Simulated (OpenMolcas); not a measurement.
# Cr²⁺ among point charges: CASSCF and CASPT2 levels and susceptibility

How does a field of 6 point charges split the states of Cr²⁺, and what χT follows?

Method: state-averaged CASSCF and CASPT2, spin-orbit coupling by RASSI with atomic mean-field integrals. Code: OpenMolcas 26.06.

## 1. The system

```
Species                           : Cr²⁺ (chromium, Z = 24, 22 electrons)
Basis                             : ANO-RCC-VDZP [5s4p2d1f], 34 functions
Scalar Hamiltonian                : DKH2, point nucleus
Inactive shells                   : 1s 2s 2p 3s 3p
Active space                      : 4 electrons in 5 orbitals (3d)
Some configurations of this space : 3d⁴
Orbitals                          : optimised for each spin and parity, averaged over all roots
```

The outer shells:

3d4
```
3d [↑ ][↑ ][↑ ][↑ ][  ]
```

The ion sits among 6 point charges of -0.98 e arranged as a tetragonal octahedron (D4h), 1.88 Å from the ion, with the axial distance 1.730 Å.

Each step is its own input file, run in one work folder so that later steps find the files of earlier ones. Labels, J, g values, rates, χT and fits are worked out afterwards by a script from the matrices that RASSI stores. The input lists half of the charges; inversion (Group=XYZ) makes the rest.

## 2. Basis and integrals

a.inp

```
&GATEWAY
Coord
1

Cr 0.0 0.0 0.0
Basis=ANO-RCC-VDZP
Group=XYZ
NoMove
AngMom=0.0 0.0 0.0
AMFI
XField
3 Angstrom 0
1.880000 0.000000 0.000000 -0.980000
0.000000 1.880000 0.000000 -0.980000
0.000000 0.000000 1.729600 -0.980000
&SEWARD
```

What it wrote:

```text
Basis set label: CR.ANO-RCC...5S4P2D1F.

      Electronic valence basis set:
      ------------------
      Associated Effective Charge  24.000000 au
      Associated Actual Charge     24.000000 au
      Nuclear Model: Point charge

      Shell  nPrim  nBasis  Cartesian Spherical Contaminant
         s      21       5        X
         p      15       4        X
         d      10       2                 X
         f       6       1                 X
                  Relativistic Douglas-Kroll-Hess integrals:
                    - DKH order of Hamiltonian: 2
                    - DKH order of Properties : 0
                  Atomic mean-field integrals
```

## 3. CASSCF: quintets of even parity, 5 roots

a.inp

```
&RASSCF
FileOrb=start.orb
Symmetry=1
Spin=5
nActEl=4 0 0
Inactive=3 6
Ras2=5 0
CIRoot=5 5 1
SDav=5
CIMx=300
Iter=120 100
PrWF=0.3
OrbListing=Nothing
MaxOrb=0
>>> COPY $Project.JobIph JOB001
```

start.orb holds the contracted functions of the basis, ordered by shell, or the orbitals of the step before.

What it wrote, cut to the lines that bear on the results:

```text
[...]
      Number of active orbitals                  5
[...]
      Spin quantum number                      2.0
[...]
      Active orbitals                            5   0
[...]
      Number of CSFs                             5
      Number of root(s) required                 5
[...]
      Convergence after 12 iterations
[...]
      Natural orbitals and occupation numbers for root  1
      sym 1:   1.000000   1.000000   0.000000   1.000000   1.000000
      Natural orbitals and occupation numbers for root  2
      sym 1:   1.000000   1.000000   1.000000   1.000000   0.000000
      Natural orbitals and occupation numbers for root  3
      sym 1:   1.000000   1.000000  -0.000000   1.000000   1.000000
::    RASSCF root number  1 Total energy:  -1052.29768418
::    RASSCF root number  2 Total energy:  -1052.28494832
::    RASSCF root number  3 Total energy:  -1052.26905057
::    RASSCF root number  4 Total energy:  -1052.26905057
::    RASSCF root number  5 Total energy:  -1052.26268536
```

## 4. CASSCF: triplets of even parity, 45 roots

a.inp

```
&RASSCF
FileOrb=start.orb
Symmetry=1
Spin=3
nActEl=4 0 0
Inactive=3 6
Ras2=5 0
CIRoot=45 45 1
SDav=45
CIMx=300
Iter=120 100
PrWF=0.3
OrbListing=Nothing
MaxOrb=0
>>> COPY $Project.JobIph JOB002
```

What it wrote, cut to the lines that bear on the results:

```text
[...]
      Number of active orbitals                  5
[...]
      Spin quantum number                      1.0
[...]
      Active orbitals                            5   0
[...]
      Number of CSFs                            45
      Number of root(s) required                45
[...]
      Convergence after 11 iterations
[...]
      Natural orbitals and occupation numbers for root  1
      sym 1:   1.846818   1.000000   0.060644   0.092538   1.000000
      Natural orbitals and occupation numbers for root  2
      sym 1:   1.023526   1.780834   0.189047   0.035562   0.971030
      Natural orbitals and occupation numbers for root  3
      sym 1:   0.971030   1.023526   0.189047   0.035562   1.780834
::    RASSCF root number  1 Total energy:  -1052.22235581
::    RASSCF root number  2 Total energy:  -1052.21823679
::    RASSCF root number  3 Total energy:  -1052.21823679
[...]
::    RASSCF root number 27 Total energy:  -1052.14963719
::    RASSCF root number 28 Total energy:  -1052.14548712
::    RASSCF root number 29 Total energy:  -1052.14548712
::    RASSCF root number 30 Total energy:  -1052.14458926
```

## 5. CASSCF: singlets of even parity, 50 roots

a.inp

```
&RASSCF
FileOrb=start.orb
Symmetry=1
Spin=1
nActEl=4 0 0
Inactive=3 6
Ras2=5 0
CIRoot=50 50 1
SDav=50
CIMx=300
Iter=120 100
PrWF=0.3
OrbListing=Nothing
MaxOrb=0
>>> COPY $Project.JobIph JOB003
```

What it wrote, cut to the lines that bear on the results:

```text
[...]
      Number of active orbitals                  5
[...]
      Spin quantum number                      0.0
[...]
      Active orbitals                            5   0
[...]
      Number of CSFs                            50
      Number of root(s) required                50
[...]
      Convergence after 10 iterations
[...]
      Natural orbitals and occupation numbers for root  1
      sym 1:   1.728825   0.995363   0.185990   0.995363   0.094460
      Natural orbitals and occupation numbers for root  2
      sym 1:   1.570848   0.999874   0.349082   0.999874   0.080321
      Natural orbitals and occupation numbers for root  3
      sym 1:   0.047520   1.803488   0.162010   0.892967   1.094015
::    RASSCF root number  1 Total energy:  -1052.17921208
::    RASSCF root number  2 Total energy:  -1052.17657196
::    RASSCF root number  3 Total energy:  -1052.17456476
[...]
::    RASSCF root number 27 Total energy:  -1052.09483800
::    RASSCF root number 28 Total energy:  -1052.08765038
::    RASSCF root number 29 Total energy:  -1052.08765038
::    RASSCF root number 30 Total energy:  -1052.08550480
```

## 6. State interaction with spin-orbit coupling

a.inp

```
&RASSI
NrOfJobIphs=3 5 45 50
1 2 3 4 5
1 2 3 4 5 6 7 8 9 10 11 12 13 14 15 16 17 18 19 20 21 22 23 24 25 26 27
28 29 30 31 32 33 34 35 36 37 38 39 40 41 42 43 44 45
1 2 3 4 5 6 7 8 9 10 11 12 13 14 15 16 17 18 19 20 21 22 23 24 25 26 27
28 29 30 31 32 33 34 35 36 37 38 39 40 41 42 43 44 45 46 47 48 49 50
IphNames
JOB001
JOB002
JOB003
EJob
SpinOrbit
DIPRint=1.0
SOCoupling=1000.0
Subsets=2
Property=9
'ANGMOM' 1 'ANGMOM' 2 'ANGMOM' 3 'MLTPL  1' 1 'MLTPL  1' 2 'MLTPL  1' 3
'AMFI' 1 'AMFI' 2 'AMFI' 3
SOProperty=3
'ANGMOM' 1 'ANGMOM' 2 'ANGMOM' 3
```

What it wrote:

```text
SPIN-FREE ENERGIES:
  (Shifted by EMIN (a.u.) =      -1052.2976841803)

 SF State       Relative EMIN(au)   Rel lowest level(eV)    D:o, cm**(-1)      L_eff

     1             0.0000000000        0.0000000000              0.0000         2.0
     2             0.0127358581        0.3465603543           2795.1978         2.0
     3             0.0286336132        0.7791603089           6284.3517         2.0
     4             0.0286336132        0.7791603089           6284.3517         2.0
     5             0.0349988240        0.9523665186           7681.3540         2.0
     6             0.0753283719        2.0497894232          16532.6667         4.1
     7             0.0794473855        2.1618734932          17436.6856         4.3
     8             0.0794473855        2.1618734932          17436.6856         4.3
     9             0.0918078268        2.4982182360          20149.4889         4.9
    10             0.0973715386        2.6496145452          21370.5825         4.8
    11             0.0979143657        2.6643856227          21489.7193         3.5
    12             0.0979143657        2.6643856227          21489.7193         3.5
    13             0.0987459086        2.6870130599          21672.2219         4.1
    14             0.1011164896        2.7515198534          22192.5043         3.7
    15             0.1025839262        2.7914508384          22514.5694         4.2
    16             0.1025839262        2.7914508384          22514.5694         4.2
    17             0.1093417752        2.9753412791          23997.7458         3.2
    18             0.1136268616        3.0919444200          24938.2136         3.9
    51             0.1184720954        3.2237899473          26001.6195         5.2
    20             0.1194154174        3.2494590467          26208.6547         4.5
    19             0.1194154174        3.2494590467          26208.6547         4.5
    52             0.1211122230        3.2956314805          26581.0605         5.6
    21             0.1211909033        3.2977724780          26598.3288         4.3
    53             0.1231194202        3.3502500978          27021.5894         4.9
    54             0.1231194202        3.3502500978          27021.5894         4.9
    23             0.1240002801        3.3742195156          27214.9158         4.1
    22             0.1240002801        3.3742195156          27214.9158         4.1
    55             0.1263414611        3.4379262974          27728.7456         5.6
    24             0.1264901736        3.4419729711          27761.3842         3.9
    25             0.1281774944        3.4878873087          28131.7083         3.9
    26             0.1292518335        3.5171215645          28367.4985         4.2
    27             0.1308093639        3.5595041244          28709.3369         3.8
    29             0.1342590485        3.6533748254          29466.4552         3.4
    28             0.1342590485        3.6533748254          29466.4552         3.4
    56             0.1367995560        3.7225055574          30024.0321         5.0
    57             0.1380486929        3.7564963029          30298.1860         4.4
    58             0.1396885600        3.8011193605          30658.0952         5.9
    59             0.1422278973        3.8702182489          31215.4153         5.3
    60             0.1422278973        3.8702182489          31215.4153         5.3
    61             0.1449766415        3.9450153890          31818.6950         5.1
Eigenvalues of complex Hamiltonian:
   -----------------------------------
  (Shifted by EMIN (a.u.) =      -1052.2976841803)

 SO State       Relative EMIN(au)   Rel lowest level(eV)    D:o, cm**(-1)     J-value

     1            -0.0001061569        0.0000000000              0.0000         2.9
     2            -0.0000918880        0.0003882759              3.1317         2.8
     3            -0.0000918880        0.0003882759              3.1317         2.8
     4            -0.0000492376        0.0015488534             12.4923         2.3
     5            -0.0000492014        0.0015498390             12.5003         2.3
     6             0.0126083983        0.3459806722           2790.5223         1.5
     7             0.0126084678        0.3459825642           2790.5376         1.5
     8             0.0126556958        0.3472677025           2800.9029         2.1
     9             0.0126556958        0.3472677025           2800.9029         2.1
    10             0.0126715469        0.3476990336           2804.3818         2.3
    11             0.0280576541        0.7663763383           6181.2420         2.2
    12             0.0280576541        0.7663763383           6181.2420         2.2
    13             0.0283118554        0.7732935075           6237.0328         2.7
    14             0.0283434019        0.7741519317           6243.9564         2.8
    15             0.0285899068        0.7808596741           6298.0580         2.8
    16             0.0285899068        0.7808596741           6298.0580         2.8
    17             0.0288055639        0.7867280009           6345.3893         2.6
    18             0.0289089728        0.7895419010           6368.0849         2.8
    19             0.0291276598        0.7954926770           6416.0811         2.2
    20             0.0291276598        0.7954926770           6416.0811         2.2
    21             0.0350220255        0.9558865383           7709.7449         1.6
    22             0.0350220971        0.9558884881           7709.7606         1.6
    23             0.0350293791        0.9560866421           7711.3588         2.4
    24             0.0350293791        0.9560866421           7711.3588         2.4
    25             0.0350316721        0.9561490375           7711.8621         2.6
    26             0.0751921633        2.0489716742          16526.0711         3.2
    27             0.0752434830        2.0503681541          16537.3344         3.0
    28             0.0752434830        2.0503681541          16537.3344         3.0
    29             0.0792561241        2.1595576811          17418.0074         3.5
    30             0.0792795144        2.1601941652          17423.1410         3.6
    31             0.0793797654        2.1629221320          17445.1435         3.7
    32             0.0793797654        2.1629221320          17445.1435         3.7
    33             0.0794609298        2.1651307288          17462.9570         3.7
    34             0.0794976945        2.1661311476          17471.0259         3.6
    35             0.0917287765        2.4989558422          20155.4381         3.3
    36             0.0917372664        2.4991868653          20157.3015         3.2
    37             0.0917372664        2.4991868653          20157.3015         3.2
    38             0.0966660353        2.6333055001          21239.0412         2.9
    39             0.0969846022        2.6419741460          21308.9586         2.9
    40             0.0972257239        2.6485354009          21361.8786         4.5
    41             0.0972776101        2.6499472970          21373.2664         4.3
Weights of the five most important spin-orbit-free states for each spin-orbit state.

 SO State  Total energy (au)           Spin-free states, spin, and weights
 -------------------------------------------------------------------------------------------------------
    1        -0.000106       1 2.0  0.9975    4 2.0  0.0010    3 2.0  0.0010    6 1.0  0.0002   14 1.0  0.0001
    2        -0.000092       1 2.0  0.9979    3 2.0  0.0011    4 2.0  0.0005    6 1.0  0.0002   14 1.0  0.0001
    3        -0.000092       1 2.0  0.9979    4 2.0  0.0011    3 2.0  0.0005    6 1.0  0.0002   14 1.0  0.0001
    4        -0.000049       1 2.0  0.9991    3 2.0  0.0003    4 2.0  0.0003    7 1.0  0.0000    8 1.0  0.0000
    5        -0.000049       1 2.0  0.9991    3 2.0  0.0003    4 2.0  0.0003    7 1.0  0.0000    8 1.0  0.0000
    6         0.012608       2 2.0  0.9959    5 2.0  0.0027    4 2.0  0.0004    3 2.0  0.0004    8 1.0  0.0002
    7         0.012608       2 2.0  0.9959    5 2.0  0.0027    4 2.0  0.0004    3 2.0  0.0004    7 1.0  0.0002
    8         0.012656       2 2.0  0.9973    3 2.0  0.0008    4 2.0  0.0008    5 2.0  0.0007    8 1.0  0.0001
    9         0.012656       2 2.0  0.9973    4 2.0  0.0008    3 2.0  0.0008    5 2.0  0.0007    7 1.0  0.0001
   10         0.012672       2 2.0  0.9978    3 2.0  0.0009    4 2.0  0.0009   38 1.0  0.0001    8 1.0  0.0001
   11         0.028058       3 2.0  0.4995    4 2.0  0.4995    1 2.0  0.0006   14 1.0  0.0002   35 1.0  0.0001
   12         0.028058       4 2.0  0.4995    3 2.0  0.4995    1 2.0  0.0006   14 1.0  0.0002   35 1.0  0.0001
```

Time for these steps: 31 s (1 thread, shared host).

Spin-free states, with their symmetry labels:

| state | degeneracy | E (cm-1) | free-ion L (%) |
| --- | --- | --- | --- |
| 5A1 | 1 | 0 | D (100) |
| 5B1 | 1 | 2795 | D (100) |
| 5E | 2 | 6284 | D (100) |
| 5B2 | 1 | 7681 | D (100) |
| 3A2 | 1 | 16533 | H (54) |
| 3E | 2 | 17437 | H (62) |
| 3A1 | 1 | 20149 | H (90) |
| 3B1 | 1 | 21371 | H (90) |
| 3E | 2 | 21490 | P (43) |
| 3B2 | 1 | 21672 | H (49) |
| 3A2 | 1 | 22193 | H (51) |
| 3E | 2 | 22515 | H (53) |
| 3B1 | 1 | 23998 | F (91) |
| 3A1 | 1 | 24938 | G (96) |
| 1B2 | 1 | 26002 | I (57) |
| 3E | 2 | 26209 | H (63) |
| 1B1 | 1 | 26581 | I (85) |
| 3A2 | 1 | 26598 | H (65) |
| 1E | 2 | 27022 | G (53) |
| 3E | 2 | 27215 | H (44) |
| 1A1 | 1 | 27729 | I (82) |
| 3A1 | 1 | 27761 | G (79) |
| 3B1 | 1 | 28132 | G (95) |
| 3B2 | 1 | 28367 | H (49) |

With spin-orbit coupling:

```csv
E (cm-1),Degeneracy,Label,2S+1,g
0.0,1,A1,5,
3.1,2,E,5,0.00 0.00 4.00
12.5,2,,5,0.00 0.00 8.01
2791,2,,5,0.00 0.00 7.59
2801,2,E,5,0.00 0.00 3.79
2804,1,B1,5,
6181,2,E,5,0.00 0.00 6.00
6237,1,A2,5,
6244,1,A1,5,
6298,2,E,5,0.00 0.00 1.87
6345,1,B2,5,
6368,1,B1,5,
6416,2,E,5,0.00 0.00 9.89
7710,2,,5,0.00 0.00 8.39
7711,2,E,5,0.00 0.00 4.20
7712,1,B2,5,
16526,1,A1,3,
16537,2,E,3,0.00 0.00 3.92
17418,1,A1,3,
17423,1,A2,3,
17445,2,E,3,0.00 0.00 3.69
17463,1,B2,3,
17471,1,B1,3,
20155,1,A2,3,
```

The table of states holds 24 of 76 computed; the rest, higher up, is left out. Principal g values are given for doublets only; a zero marks a field direction without first-order Zeeman splitting.

Powder χT (cm³ K/mol): 1.99 at 2 K, 2.56 at 5 K, 2.75 at 10 K, 2.84 at 20 K, 2.88 at 50 K, 2.90 at 100 K, 2.91 at 150 K, 2.92 at 200 K, 2.92 at 250 K, 2.93 at 300 K.

Orbitals of the lowest block (energies include the constant potential of the surroundings):

| shell | space | energy (hartree) | mean occupation | ⟨r²⟩ (bohr²) |
| --- | --- | --- | --- | --- |
| 1s | inactive | -221.1681 | 2.000 | 0.00539 |
| 2s | inactive | -25.7222 | 2.000 | 0.100 |
| 2p | inactive | -21.3599 | 6.000 | 0.0824 |
| 3s | inactive | -2.4983 | 2.000 | 0.931 |
| 3p | inactive | -1.2092 | 6.000 | 1.09 |
| 3d | RAS2 |  | 4.000 | 1.99 |

## 7. CASPT2: IPEA 0.25, imaginary shift 0.1 (closed shells correlated: 3s 3p)

a.inp

```
>>> COPY JOB001 $Project.JobIph
&CASPT2
Multistate=5 1 2 3 4 5
NoMult
Frozen=2 3
IPEA=0.25
Imaginary=0.1
MaxIter=60
WThr=0.0 0.3 0.05
PrWF=0.5
NoMix
>>> COPY JOB002 $Project.JobIph
&CASPT2
Multistate=45 1 2 3 4 5 6 7 8 9 10 11 12 13 14 15 16 17 18 19 20 21 22
23 24 25 26 27 28 29 30 31 32 33 34 35 36 37 38 39 40 41 42 43 44 45
NoMult
Frozen=2 3
IPEA=0.25
Imaginary=0.1
MaxIter=60
WThr=0.0 0.3 0.05
PrWF=0.5
NoMix
>>> COPY JOB003 $Project.JobIph
&CASPT2
Multistate=50 1 2 3 4 5 6 7 8 9 10 11 12 13 14 15 16 17 18 19 20 21 22
23 24 25 26 27 28 29 30 31 32 33 34 35 36 37 38 39 40 41 42 43 44 45 46
47 48 49 50
NoMult
Frozen=2 3
IPEA=0.25
Imaginary=0.1
MaxIter=60
WThr=0.0 0.3 0.05
PrWF=0.5
NoMix
```

What it wrote, cut to the lines that bear on the results:

```text
[...]
      Active orbitals                            5   0
[...]
      E2 (Variational):          -0.3043720110
      Total energy:           -1052.6020561913
[...]
::    CASPT2 Root  1     Total energy:  -1052.60205619
::    CASPT2 Root  2     Total energy:  -1052.58891999
[...]
::    CASPT2 Root 27     Total energy:  -1052.42141388
::    CASPT2 Root 28     Total energy:  -1052.41524068
::    CASPT2 Root 29     Total energy:  -1052.41524064
::    CASPT2 Root 30     Total energy:  -1052.40446618
```

This run: 8.8 s of run time, 1 thread, shared host.

SS-CASPT2: lowest energy less the reference's lowest, -0.3044 hartree; reference weights 0.922 to 0.948.

States without spin-orbit coupling:

| state | degeneracy | E (cm-1) | free-ion L (%) |
| --- | --- | --- | --- |
| 5A1 | 1 | 0 | D (100) |
| 5B1 | 1 | 2883 | D (100) |
| 5E | 2 | 7031 | D (100) |
| 5B2 | 1 | 8458 | D (100) |
| 3A2 | 1 | 15142 | H (54) |
| 3E | 2 | 16106 | H (62) |
| 3E | 2 | 18369 | P (43) |
| 3A1 | 1 | 18552 | H (90) |
| 3B2 | 1 | 19029 | H (49) |
| 3A2 | 1 | 19277 | H (51) |
| 3B1 | 1 | 19503 | H (90) |
| 3E | 2 | 20006 | H (53) |
| 3B1 | 1 | 20763 | F (91) |
| 3A1 | 1 | 21745 | G (96) |
| 1B2 | 1 | 23345 | I (57) |
| 1B1 | 1 | 24103 | I (85) |
| 1E | 2 | 24323 | G (53) |
| 3A1 | 1 | 24538 | G (79) |
| 3E | 2 | 24588 | H (63) |
| 3B1 | 1 | 25225 | G (95) |
| 1A1 | 1 | 25294 | I (82) |
| 3E | 2 | 25461 | H (44) |
| 1A1 | 1 | 25594 | G (43) |
| 3A2 | 1 | 25804 | H (65) |

With spin-orbit coupling:

| E (cm-1) | Degeneracy | Label | 2S+1 | g |
| --- | --- | --- | --- | --- |
| 0 | 1 | A1 | 5 |  |
| 3 | 2 | E | 5 | 0.00 0.00 4.00 |
| 12 | 2 |  | 5 | 0.00 0.00 8.01 |
| 2880 | 2 |  | 5 | 0.00 0.00 7.64 |
| 2890 | 2 | E | 5 | 0.00 0.00 3.82 |
| 2890 | 1 | B1 | 5 |  |
| 6930 | 2 | E | 5 | 0.00 0.00 6.01 |
| 6980 | 1 | A2 | 5 |  |
| 6990 | 1 | A1 | 5 |  |
| 7040 | 2 | E | 5 | 0.00 0.00 1.89 |
| 7090 | 1 | B2 | 5 |  |
| 7110 | 1 | B1 | 5 |  |
| 7160 | 2 | E | 5 | 0.00 0.00 9.91 |
| 8480 | 2 |  | 5 | 0.00 0.00 8.34 |
| 8480 | 2 | E | 5 | 0.00 0.00 4.17 |
| 8490 | 1 | B2 | 5 |  |
| 15120 | 1 | A1 | 3 |  |
| 15140 | 2 | E | 3 | 0.00 0.00 3.91 |
| 16070 | 1 | A1 | 3 |  |
| 16090 | 1 | A2 | 3 |  |
| 16110 | 2 | E | 3 | 0.00 0.00 3.69 |
| 16120 | 1 | B2 | 3 |  |
| 16130 | 1 | B1 | 3 |  |
| 18150 | 1 | A1 | 3 |  |

Powder χT (cm³ K/mol): 2.04 at 2 K, 2.59 at 5 K, 2.78 at 10 K, 2.86 at 20 K, 2.89 at 50 K, 2.91 at 100 K, 2.92 at 150 K, 2.93 at 200 K, 2.93 at 250 K, 2.94 at 300 K.

## 8. The methods side by side

A. CASSCF
B. SS-CASPT2, IPEA 0.25, imaginary shift 0.1 (closed shells correlated: 3s 3p)

| method | ground state | first state of that spin (cm-1) | first gap with spin-orbit (cm-1) | χT at 300 K |
| --- | --- | --- | --- | --- |
| A | 5A1 | 5B1 2795 | 3.1 | 2.93 |
| B | 5A1 | 5B1 2883 | 3.0 | 2.94 |

## 9. Results

| quantity | value |
| --- | --- |
| method | SS-CASPT2, IPEA 0.25, imaginary shift 0.1 (closed shells correlated: 3s 3p) |
| spin-free ground state | 5A1, 1-fold in its orbital part |
| first state of the same spin within the active space | 5B1 at 2880 cm⁻¹ |
| lowest level | 1-fold A1 |
| next level | 3.0 cm⁻¹ |
| χT at 300 K | 2.94 cm³ K/mol |
| effective moment at 300 K | 4.85 μB |

Cost by method:

| method | time of its own steps | time with the reference |
| --- | --- | --- |
| A. CASSCF | 31 s | 31 s |
| B. SS-CASPT2, IPEA 0.25, imaginary shift 0.1, +3s 3p | 8.8 s | 40 s |

Times are of one thread on a shared host.

The spin-free ground state (5A1) comes to 100 % from free-ion D terms and keeps the highest spin of the shell. χT at 300 K is 2.94, against 3.01 cm³ K/mol for the spin alone; near agreement at one temperature doesn't show that the orbital moment is quenched. An active space of the d shell alone favours high spin; real ions in strong fields can be low spin. The field of point charges can differ much from that of real complexes. With metal d orbitals alone active, the gaps between spin states are rough; where two lie within a few thousand cm-1, their order is open. This is an electrostatic model: the charges have no orbitals.

Of two timed runs behind this, the shorter needed 8.8 s of wall time and the longer 31 s, on one thread (processor not recorded).
